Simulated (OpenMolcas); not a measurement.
# V³⁺ among point charges: CASSCF and CASPT2 levels and susceptibility

Aim: the splitting of the states of V³⁺ in the field of 3 point charges, its lowest levels with spin-orbit coupling and its magnetic susceptibility.

Program: OpenMolcas 26.06. Level of theory: state-averaged CASSCF and CASPT2, spin-orbit coupling by RASSI with atomic mean-field integrals. These are calculated values, not measurements, unless marked.

## 1. The atom as given

| Property | Result |
| --- | --- |
| Species | V³⁺ (vanadium, Z = 23, 20 electrons) |
| Basis | ANO-RCC-VDZP [5s4p2d1f], 34 functions |
| Scalar Hamiltonian | DKH2, point nucleus |
| Inactive shells | 1s 2s 2p 3s 3p |
| Active space | 2 electrons in 5 orbitals (3d) |
| Some configurations of this space | 3d² |
| Orbitals | optimised for each spin and parity, averaged over all roots |

Outer shells as boxes (Hund's rule):

3d2
```
3d [↑ ][↑ ][  ][  ][  ]
```

The ion sits among 3 point charges of -2 e arranged as a planar triangle (D3h), 1.97 Å from the ion.

Each step is its own input file, run in one work folder so that later steps find the files of earlier ones. Labels, J, g values, rates, χT and fits are worked out afterwards by a script from the matrices that RASSI stores.

## 2. One- and two-electron integrals

Input file a.inp:

```
&GATEWAY
Coord
1

V 0.0 0.0 0.0
Basis=ANO-RCC-VDZP
Group=NoSym
NoMove
AngMom=0.0 0.0 0.0
AMFI
XField
3 Angstrom 0
1.970000 0.000000 0.000000 -2.000000
-0.985000 1.706070 0.000000 -2.000000
-0.985000 -1.706070 0.000000 -2.000000
&SEWARD
```

The run is started by

```
OMP_NUM_THREADS=1 MOLCAS_MEM=1689 MOLCAS_PROJECT=a pymolcas a.inp > a.log
```

The program printed:

```text
Basis set label: V.ANO-RCC...5S4P2D1F.

      Electronic valence basis set:
      ------------------
      Associated Effective Charge  23.000000 au
      Associated Actual Charge     23.000000 au
      Nuclear Model: Point charge

      Shell  nPrim  nBasis  Cartesian Spherical Contaminant
         s      21       5        X
         p      15       4        X
         d      10       2                 X
         f       6       1                 X
                  Relativistic Douglas-Kroll-Hess integrals:
                    - DKH order of Hamiltonian: 2
                    - DKH order of Properties : 0
                  Atomic mean-field integrals
```

## 3. Reference wave functions, triplets, 10 roots

Input file a.inp:

```
&RASSCF
FileOrb=start.orb
Symmetry=1
Spin=3
nActEl=2 0 0
Inactive=9
Ras2=5
CIRoot=10 10 1
SDav=10
CIMx=300
Iter=120 100
PrWF=0.3
OrbListing=Nothing
MaxOrb=0
>>> COPY $Project.JobIph JOB001
```

start.orb holds the contracted functions of the basis, ordered by shell, or the orbitals of the step before.

The program printed:

```text
Wave function specifications:
      -----------------------------

      Number of closed shell electrons          18
      Number of electrons in active shells       2
      Max number of holes in RAS1 space          0
      Max nr of electrons in RAS3 space          0
      Number of inactive orbitals                9
      Number of active orbitals                  5
      Number of secondary orbitals              20
      Spin quantum number                      1.0
      State symmetry                             1
Orbital specifications:
      -----------------------

      Symmetry species                           1
                                                 a
      Frozen orbitals                            0
      Inactive orbitals                          9
      Active orbitals                            5
      RAS1 orbitals                              0
      RAS2 orbitals                              5
      RAS3 orbitals                              0
      Secondary orbitals                        20
      Deleted orbitals                           0
      Number of basis functions                 34
      Number of CSFs                            10
      Number of root(s) required                10
      Iter CI   SX   CI       RASSCF       Energy    max ROT     max BLB   max BLB  Level Ln srch  Step   QN
          iter iter root      energy       change     param      element    value   shift minimum  type update
 Nr of preliminary CI iterations:   1
        1   1    8    0  -951.02667536    0.00E+00  -2.22E-01*   8  21 1 -3.44E-01*  0.30   0.00    SX    NO
        2   1    7    0  -951.19564618   -1.69E-01* -3.50E-02    9  22 1  1.06E-01*  0.47   0.00    SX    NO
        3   1    6    0  -951.20037592   -4.73E-03* -8.56E-03    9  22 1  8.31E-03*  0.45   0.00    SX    NO
        4   1    7    0  -951.20060064   -2.25E-04* -2.56E-03    9  22 1  4.60E-03*  0.45   0.00    SX    NO
        5   1    6    0  -951.20061512   -1.45E-05* -9.83E-04    9  22 1  8.73E-04*  0.45   1.35    QN   YES
        6   1    5    0  -951.20061642   -1.30E-06* -5.78E-05    8  10 1 -1.33E-04*  0.45   1.02    QN   YES
        7   1    4    0  -951.20061644   -1.84E-08*  1.96E-05    8  10 1 -4.94E-05   0.45   1.47    QN   YES
        8   1    3    0  -951.20061644   -2.91E-09  -2.89E-06    9  19 1  4.96E-06   0.45   1.02    QN   YES
      Convergence after  8 iterations
        9   1    3    0  -951.20061644   -2.25E-11  -2.89E-06    9  19 1  1.37E-06   0.45   1.02    QN   YES
      Natural orbitals and occupation numbers for root  1
      sym 1:  -0.000000   0.953735   0.046265   0.046265   0.953735
      Natural orbitals and occupation numbers for root  2
      sym 1:   0.133329   0.866671   0.866671   0.133329  -0.000000
      Natural orbitals and occupation numbers for root  3
      sym 1:   0.133329   0.866671   0.866671   0.000000   0.133329
::    RASSCF root number  1 Total energy:   -951.24350481
::    RASSCF root number  2 Total energy:   -951.23998174
::    RASSCF root number  3 Total energy:   -951.23998174
::    RASSCF root number  4 Total energy:   -951.22054363
::    RASSCF root number  5 Total energy:   -951.22054363
::    RASSCF root number  6 Total energy:   -951.21048655
::    RASSCF root number  7 Total energy:   -951.21047557
::    RASSCF root number  8 Total energy:   -951.15925854
::    RASSCF root number  9 Total energy:   -951.15925854
::    RASSCF root number 10 Total energy:   -951.10212968
```

## 4. CASSCF: singlets, 15 roots

Input file a.inp:

```
&RASSCF
FileOrb=start.orb
Symmetry=1
Spin=1
nActEl=2 0 0
Inactive=9
Ras2=5
CIRoot=15 15 1
SDav=15
CIMx=300
Iter=120 100
PrWF=0.3
OrbListing=Nothing
MaxOrb=0
>>> COPY $Project.JobIph JOB002
```

The run is started by

```
OMP_NUM_THREADS=1 MOLCAS_MEM=1689 MOLCAS_PROJECT=a pymolcas a.inp > a.log
```

The program printed:

```text
Wave function specifications:
      -----------------------------

      Number of closed shell electrons          18
      Number of electrons in active shells       2
      Max number of holes in RAS1 space          0
      Max nr of electrons in RAS3 space          0
      Number of inactive orbitals                9
      Number of active orbitals                  5
      Number of secondary orbitals              20
      Spin quantum number                      0.0
      State symmetry                             1
Orbital specifications:
      -----------------------

      Symmetry species                           1
                                                 a
      Frozen orbitals                            0
      Inactive orbitals                          9
      Active orbitals                            5
      RAS1 orbitals                              0
      RAS2 orbitals                              5
      RAS3 orbitals                              0
      Secondary orbitals                        20
      Deleted orbitals                           0
      Number of basis functions                 34
      Number of CSFs                            15
      Number of root(s) required                15
      Iter CI   SX   CI       RASSCF       Energy    max ROT     max BLB   max BLB  Level Ln srch  Step   QN
          iter iter root      energy       change     param      element    value   shift minimum  type update
 Nr of preliminary CI iterations:   1
        1   1    7    0  -951.12901808    0.00E+00  -1.34E-02   10  23 1 -6.40E-03*  0.44   0.00    SX    NO
        2   1    7    0  -951.12969849   -6.80E-04* -2.14E-03    8  20 1 -7.32E-03*  0.43   0.00    SX    NO
        3   1    6    0  -951.12974354   -4.50E-05* -1.02E-03    9  21 1 -1.12E-03*  0.43   0.00    SX    NO
        4   1    6    0  -951.12974765   -4.11E-06* -3.66E-04    8  20 1 -4.70E-04*  0.43   0.00    SX    NO
        5   1    5    0  -951.12974807   -4.27E-07* -1.79E-04    8  20 1 -1.23E-04*  0.43   1.49    LS   YES
        6   1    5    0  -951.12974813   -5.19E-08* -3.23E-05    7  22 1  5.19E-05   0.43   1.00    QN   YES
        7   1    4    0  -951.12974813   -1.99E-09  -9.73E-06    9  10 1  4.31E-06   0.43   1.14    QN   YES
      Convergence after  7 iterations
        8   1    4    0  -951.12974813   -1.44E-10  -9.73E-06    9  10 1  1.07E-06   0.43   1.14    QN   YES
      Natural orbitals and occupation numbers for root  1
      sym 1:   0.071656   0.023900   1.808887   0.071656   0.023900
      Natural orbitals and occupation numbers for root  2
      sym 1:   0.173586   0.826754   0.000001   0.172905   0.826754
      Natural orbitals and occupation numbers for root  3
      sym 1:   0.173246   0.826754   0.173246   0.000000   0.826754
::    RASSCF root number  1 Total energy:   -951.18409082
::    RASSCF root number  2 Total energy:   -951.17910229
::    RASSCF root number  3 Total energy:   -951.17910229
::    RASSCF root number  4 Total energy:   -951.17877144
::    RASSCF root number  5 Total energy:   -951.17877144
::    RASSCF root number  6 Total energy:   -951.14591237
::    RASSCF root number  7 Total energy:   -951.13939837
::    RASSCF root number  8 Total energy:   -951.13939836
::    RASSCF root number  9 Total energy:   -951.13707413
::    RASSCF root number 10 Total energy:   -951.13707413
::    RASSCF root number 11 Total energy:   -951.11477188
::    RASSCF root number 12 Total energy:   -951.11460217
::    RASSCF root number 13 Total energy:   -951.07129459
::    RASSCF root number 14 Total energy:   -951.07129459
::    RASSCF root number 15 Total energy:   -950.97556308
```

## 5. State interaction with spin-orbit coupling

Input file a.inp:

```
&RASSI
NrOfJobIphs=2 10 15
1 2 3 4 5 6 7 8 9 10
1 2 3 4 5 6 7 8 9 10 11 12 13 14 15
IphNames
JOB001
JOB002
EJob
SpinOrbit
DIPRint=1.0
SOCoupling=1000.0
Subsets=2
Property=9
'ANGMOM' 1 'ANGMOM' 2 'ANGMOM' 3 'MLTPL  1' 1 'MLTPL  1' 2 'MLTPL  1' 3
'AMFI' 1 'AMFI' 2 'AMFI' 3
SOProperty=3
'ANGMOM' 1 'ANGMOM' 2 'ANGMOM' 3
```

The run is started by

```
OMP_NUM_THREADS=1 MOLCAS_MEM=1689 MOLCAS_PROJECT=a pymolcas a.inp > a.log
```

The program printed:

```text
SPIN-FREE ENERGIES:
  (Shifted by EMIN (a.u.) =       -951.2435048080)

 SF State       Relative EMIN(au)   Rel lowest level(eV)    D:o, cm**(-1)      L_eff

     1             0.0000000000        0.0000000000              0.0000         2.9
     2             0.0035230641        0.0958674591            773.2232         2.8
     3             0.0035230641        0.0958674591            773.2232         2.8
     4             0.0229611792        0.6248055147           5039.3963         3.0
     5             0.0229611799        0.6248055342           5039.3965         3.0
     6             0.0330182531        0.8984724377           7246.6689         3.0
     7             0.0330292365        0.8987713127           7249.0795         3.0
    11             0.0594139860        1.6167369224          13039.8627         3.2
    12             0.0644025193        1.7524818265          14134.7192         2.4
    13             0.0644025193        1.7524818265          14134.7192         2.4
    14             0.0647333728        1.7614848097          14207.3331         3.2
    15             0.0647333728        1.7614848097          14207.3331         3.2
     8             0.0842462722        2.2924578514          18489.9195         1.3
     9             0.0842462722        2.2924578514          18489.9195         1.3
    16             0.0975924345        2.6556254288          21419.0636         3.0
    17             0.1041064427        2.8328806243          22848.7231         3.0
    18             0.1041064427        2.8328806243          22848.7231         3.0
    19             0.1064306806        2.8961263583          23358.8344         3.7
    20             0.1064306812        2.8961263743          23358.8345         3.7
    21             0.1287329329        3.5030015610          28253.6130         4.0
    22             0.1289026333        3.5076193426          28290.8579         4.0
    10             0.1413751258        3.8470131545          31028.2536         1.2
    23             0.1722102225        4.6860788805          37795.7751         4.0
    24             0.1722102225        4.6860788805          37795.7751         4.0
    25             0.2679417270        7.2910658243          58806.4118         0.4
     Dipole printing threshold changed to   1.00000000E+00

++ Dipole transition strengths (spin-free states):
   -----------------------------------------------
     for osc. strength at least  1.00000000E+00

  ( Max oscillator strength is only    8.7925014485457182E-006 )
--
Eigenvalues of complex Hamiltonian:
   -----------------------------------
  (Shifted by EMIN (a.u.) =       -951.2435048080)

 SO State       Relative EMIN(au)   Rel lowest level(eV)    D:o, cm**(-1)     J-value

     1            -0.0006863762        0.0000000000              0.0000         2.4
     2            -0.0003383090        0.0094713899             76.3919         2.7
     3            -0.0003383090        0.0094713899             76.3919         2.7
     4             0.0030329872        0.1012090330            816.3059         2.8
     5             0.0036686800        0.1185071162            955.8244         3.5
     6             0.0037830683        0.1216197814            980.9297         3.3
     7             0.0037830684        0.1216197814            980.9297         3.3
     8             0.0039423680        0.1259545446           1015.8919         2.7
     9             0.0039423680        0.1259545445           1015.8919         2.7
    10             0.0219934285        0.6171489251           4977.6418         2.6
    11             0.0219934285        0.6171489251           4977.6418         2.6
    12             0.0229210252        0.6423901159           5181.2257         2.6
    13             0.0229210259        0.6423901351           5181.2259         2.6
    14             0.0238818208        0.6685346977           5392.0960         2.4
    15             0.0238819155        0.6685372737           5392.1168         2.4
    16             0.0315796279        0.8780026998           7081.5694         1.7
    17             0.0315796279        0.8780026996           7081.5694         1.7
    18             0.0330874667        0.9190330845           7412.5017         1.9
    19             0.0330983703        0.9193297860           7414.8948         1.9
    20             0.0344951329        0.9573376313           7721.4487         1.5
    21             0.0344951329        0.9573376313           7721.4487         1.5
    22             0.0594388589        1.6360909948          13195.9638         3.2
    23             0.0644196403        1.7716249616          14289.1190         1.6
    24             0.0644196403        1.7716249617          14289.1190         1.6
    25             0.0647431578        1.7804283211          14360.1229         3.1
    26             0.0647431578        1.7804283211          14360.1229         3.1
    27             0.0836735941        2.2955517352          18514.8734         1.3
    28             0.0837374814        2.2972901961          18528.8950         1.3
    29             0.0842056549        2.3100298470          18631.6472         1.6
    30             0.0842056549        2.3100298470          18631.6472         1.6
    31             0.0847800661        2.3256603714          18757.7159         1.3
    32             0.0847800661        2.3256603714          18757.7159         1.3
    33             0.0976381386        2.6755463498          21579.7366         3.0
    34             0.1041625296        2.8530840717          23011.6749         2.9
    35             0.1041625296        2.8530840717          23011.6749         2.9
    36             0.1064653467        2.9157469194          23517.0849         3.2
    37             0.1064653473        2.9157469354          23517.0850         3.2
    38             0.1287419457        3.5219240590          28406.2332         2.8
    39             0.1289116313        3.5265414380          28443.4749         2.8
    40             0.1413824555        3.8658898525          31180.5045         1.7
    41             0.1413970593        3.8662872426          31183.7096         1.5
Weights of the five most important spin-orbit-free states for each spin-orbit state.

 SO State  Total energy (au)           Spin-free states, spin, and weights
 -------------------------------------------------------------------------------------------------------
    1        -0.000686       1 1.0  0.8451    2 1.0  0.0773    3 1.0  0.0773   16 0.0  0.0001   11 0.0  0.0001
    2        -0.000338       1 1.0  0.9213    3 1.0  0.0783   14 0.0  0.0002    4 1.0  0.0001    5 1.0  0.0001
    3        -0.000338       1 1.0  0.9213    2 1.0  0.0783   15 0.0  0.0002    4 1.0  0.0001    5 1.0  0.0001
    4         0.003033       2 1.0  0.5000    3 1.0  0.5000    8 1.0  0.0000    9 1.0  0.0000    6 1.0  0.0000
    5         0.003669       3 1.0  0.4224    2 1.0  0.4224    1 1.0  0.1547   11 0.0  0.0005   16 0.0  0.0000
    6         0.003783       3 1.0  0.9185    1 1.0  0.0785    4 1.0  0.0014    5 1.0  0.0014   18 0.0  0.0001
    7         0.003783       2 1.0  0.9185    1 1.0  0.0785    4 1.0  0.0014    5 1.0  0.0014   17 0.0  0.0001
    8         0.003942       2 1.0  0.4984    3 1.0  0.4984    5 1.0  0.0029   12 0.0  0.0003   19 0.0  0.0000
    9         0.003942       3 1.0  0.4984    2 1.0  0.4984    4 1.0  0.0029   13 0.0  0.0003   20 0.0  0.0000
   10         0.021993       4 1.0  0.4982    5 1.0  0.4982    2 1.0  0.0015    3 1.0  0.0015   15 0.0  0.0002
   11         0.021993       4 1.0  0.4982    5 1.0  0.4982    3 1.0  0.0015    2 1.0  0.0015   14 0.0  0.0002
   12         0.022921       4 1.0  0.9876    6 1.0  0.0046    7 1.0  0.0046    2 1.0  0.0014    3 1.0  0.0014
```

These steps took 4.6 s in all on 1 thread of Arm Neoverse V2, shared host.

States without spin-orbit coupling:

```
state  degeneracy  E (cm-1)  free-ion L (%)
  3A2           1         0          F (94)
   3E           2       773          F (89)
   3E           2      5039         F (100)
  3A2           1      7247         F (100)
  3A1           1      7249         F (100)
  1A1           1     13040          G (55)
   1E           2     14135          D (83)
   1E           2     14207          G (55)
   3E           2     18490          P (89)
  1A1           1     21419          D (50)
   1E           2     22849          D (55)
   1E           2     23359          G (83)
  1A1           1     28254         G (100)
  1A2           1     28291         G (100)
  3A2           1     31028          P (94)
   1E           2     37796         G (100)
  1A1           1     58806          S (92)
```

With spin-orbit coupling:

```json
{"E (cm-1)": "0.0", "Degeneracy": "1", "Label": "A1", "2S+1": "3", "g": ""}
{"E (cm-1)": "76.4", "Degeneracy": "2", "Label": "E", "2S+1": "3", "g": "0.00 0.00 3.85"}
{"E (cm-1)": "816.3", "Degeneracy": "1", "Label": "A2", "2S+1": "3", "g": ""}
{"E (cm-1)": "955.8", "Degeneracy": "1", "Label": "A1", "2S+1": "3", "g": ""}
{"E (cm-1)": "980.9", "Degeneracy": "2", "Label": "E", "2S+1": "3", "g": "0.00 0.00 2.15"}
{"E (cm-1)": "1016", "Degeneracy": "2", "Label": "E", "2S+1": "3", "g": "0.00 0.00 5.99"}
{"E (cm-1)": "4978", "Degeneracy": "2", "Label": "E", "2S+1": "3", "g": "0.00 0.00 0.01"}
{"E (cm-1)": "5181", "Degeneracy": "2", "Label": "E", "2S+1": "3", "g": "0.00 0.00 3.97"}
{"E (cm-1)": "5392", "Degeneracy": "2", "Label": "", "2S+1": "3", "g": "0.00 0.00 7.97"}
{"E (cm-1)": "7082", "Degeneracy": "2", "Label": "E", "2S+1": "3", "g": "0.00 0.00 2.00"}
{"E (cm-1)": "7413", "Degeneracy": "1", "Label": "A1", "2S+1": "3", "g": ""}
{"E (cm-1)": "7415", "Degeneracy": "1", "Label": "A2", "2S+1": "3", "g": ""}
{"E (cm-1)": "7721", "Degeneracy": "2", "Label": "E", "2S+1": "3", "g": "0.00 0.00 9.99"}
{"E (cm-1)": "13196", "Degeneracy": "1", "Label": "A1", "2S+1": "1", "g": ""}
{"E (cm-1)": "14289", "Degeneracy": "2", "Label": "E", "2S+1": "1", "g": "0.00 0.00 4.00"}
{"E (cm-1)": "14360", "Degeneracy": "2", "Label": "E", "2S+1": "1", "g": "0.00 0.00 2.00"}
{"E (cm-1)": "18515", "Degeneracy": "1", "Label": "A1", "2S+1": "3", "g": ""}
{"E (cm-1)": "18529", "Degeneracy": "1", "Label": "A2", "2S+1": "3", "g": ""}
{"E (cm-1)": "18632", "Degeneracy": "2", "Label": "E", "2S+1": "3", "g": "0.00 0.00 1.99"}
{"E (cm-1)": "18758", "Degeneracy": "2", "Label": "E", "2S+1": "3", "g": "0.00 0.00 5.99"}
{"E (cm-1)": "21580", "Degeneracy": "1", "Label": "A1", "2S+1": "1", "g": ""}
{"E (cm-1)": "23012", "Degeneracy": "2", "Label": "E", "2S+1": "1", "g": "0.00 0.00 1.98"}
{"E (cm-1)": "23517", "Degeneracy": "2", "Label": "E", "2S+1": "1", "g": "0.00 0.00 3.99"}
{"E (cm-1)": "28406", "Degeneracy": "1", "Label": "A1", "2S+1": "1", "g": ""}
```

Labels of spin-orbit levels are those of the rotation subgroup (D3 for D3h). Principal g values are given for doublets only; a zero marks a field direction without first-order Zeeman splitting.

Powder χT (cm³ K/mol): 0.01 at 2 K, 0.02 at 5 K, 0.04 at 10 K, 0.07 at 20 K, 0.24 at 50 K, 0.43 at 100 K, 0.56 at 150 K, 0.66 at 200 K, 0.76 at 250 K, 0.86 at 300 K.

Orbitals of the lowest block (energies include the constant potential of the surroundings):

| shell | space | energy (hartree) | mean occupation | ⟨r²⟩ (bohr²) |
| --- | --- | --- | --- | --- |
| 1s | inactive | -202.5480 | 2.000 | 0.00589 |
| 2s | inactive | -23.8644 | 2.000 | 0.111 |
| 2p | inactive | -19.7705 | 6.000 | 0.0916 |
| 3s | inactive | -2.8668 | 2.000 | 1.03 |
| 3p | inactive | -1.6555 | 6.000 | 1.17 |
| 3d | RAS2 |  | 2.000 | 1.78 |

(Continued in part 2 of 2.)
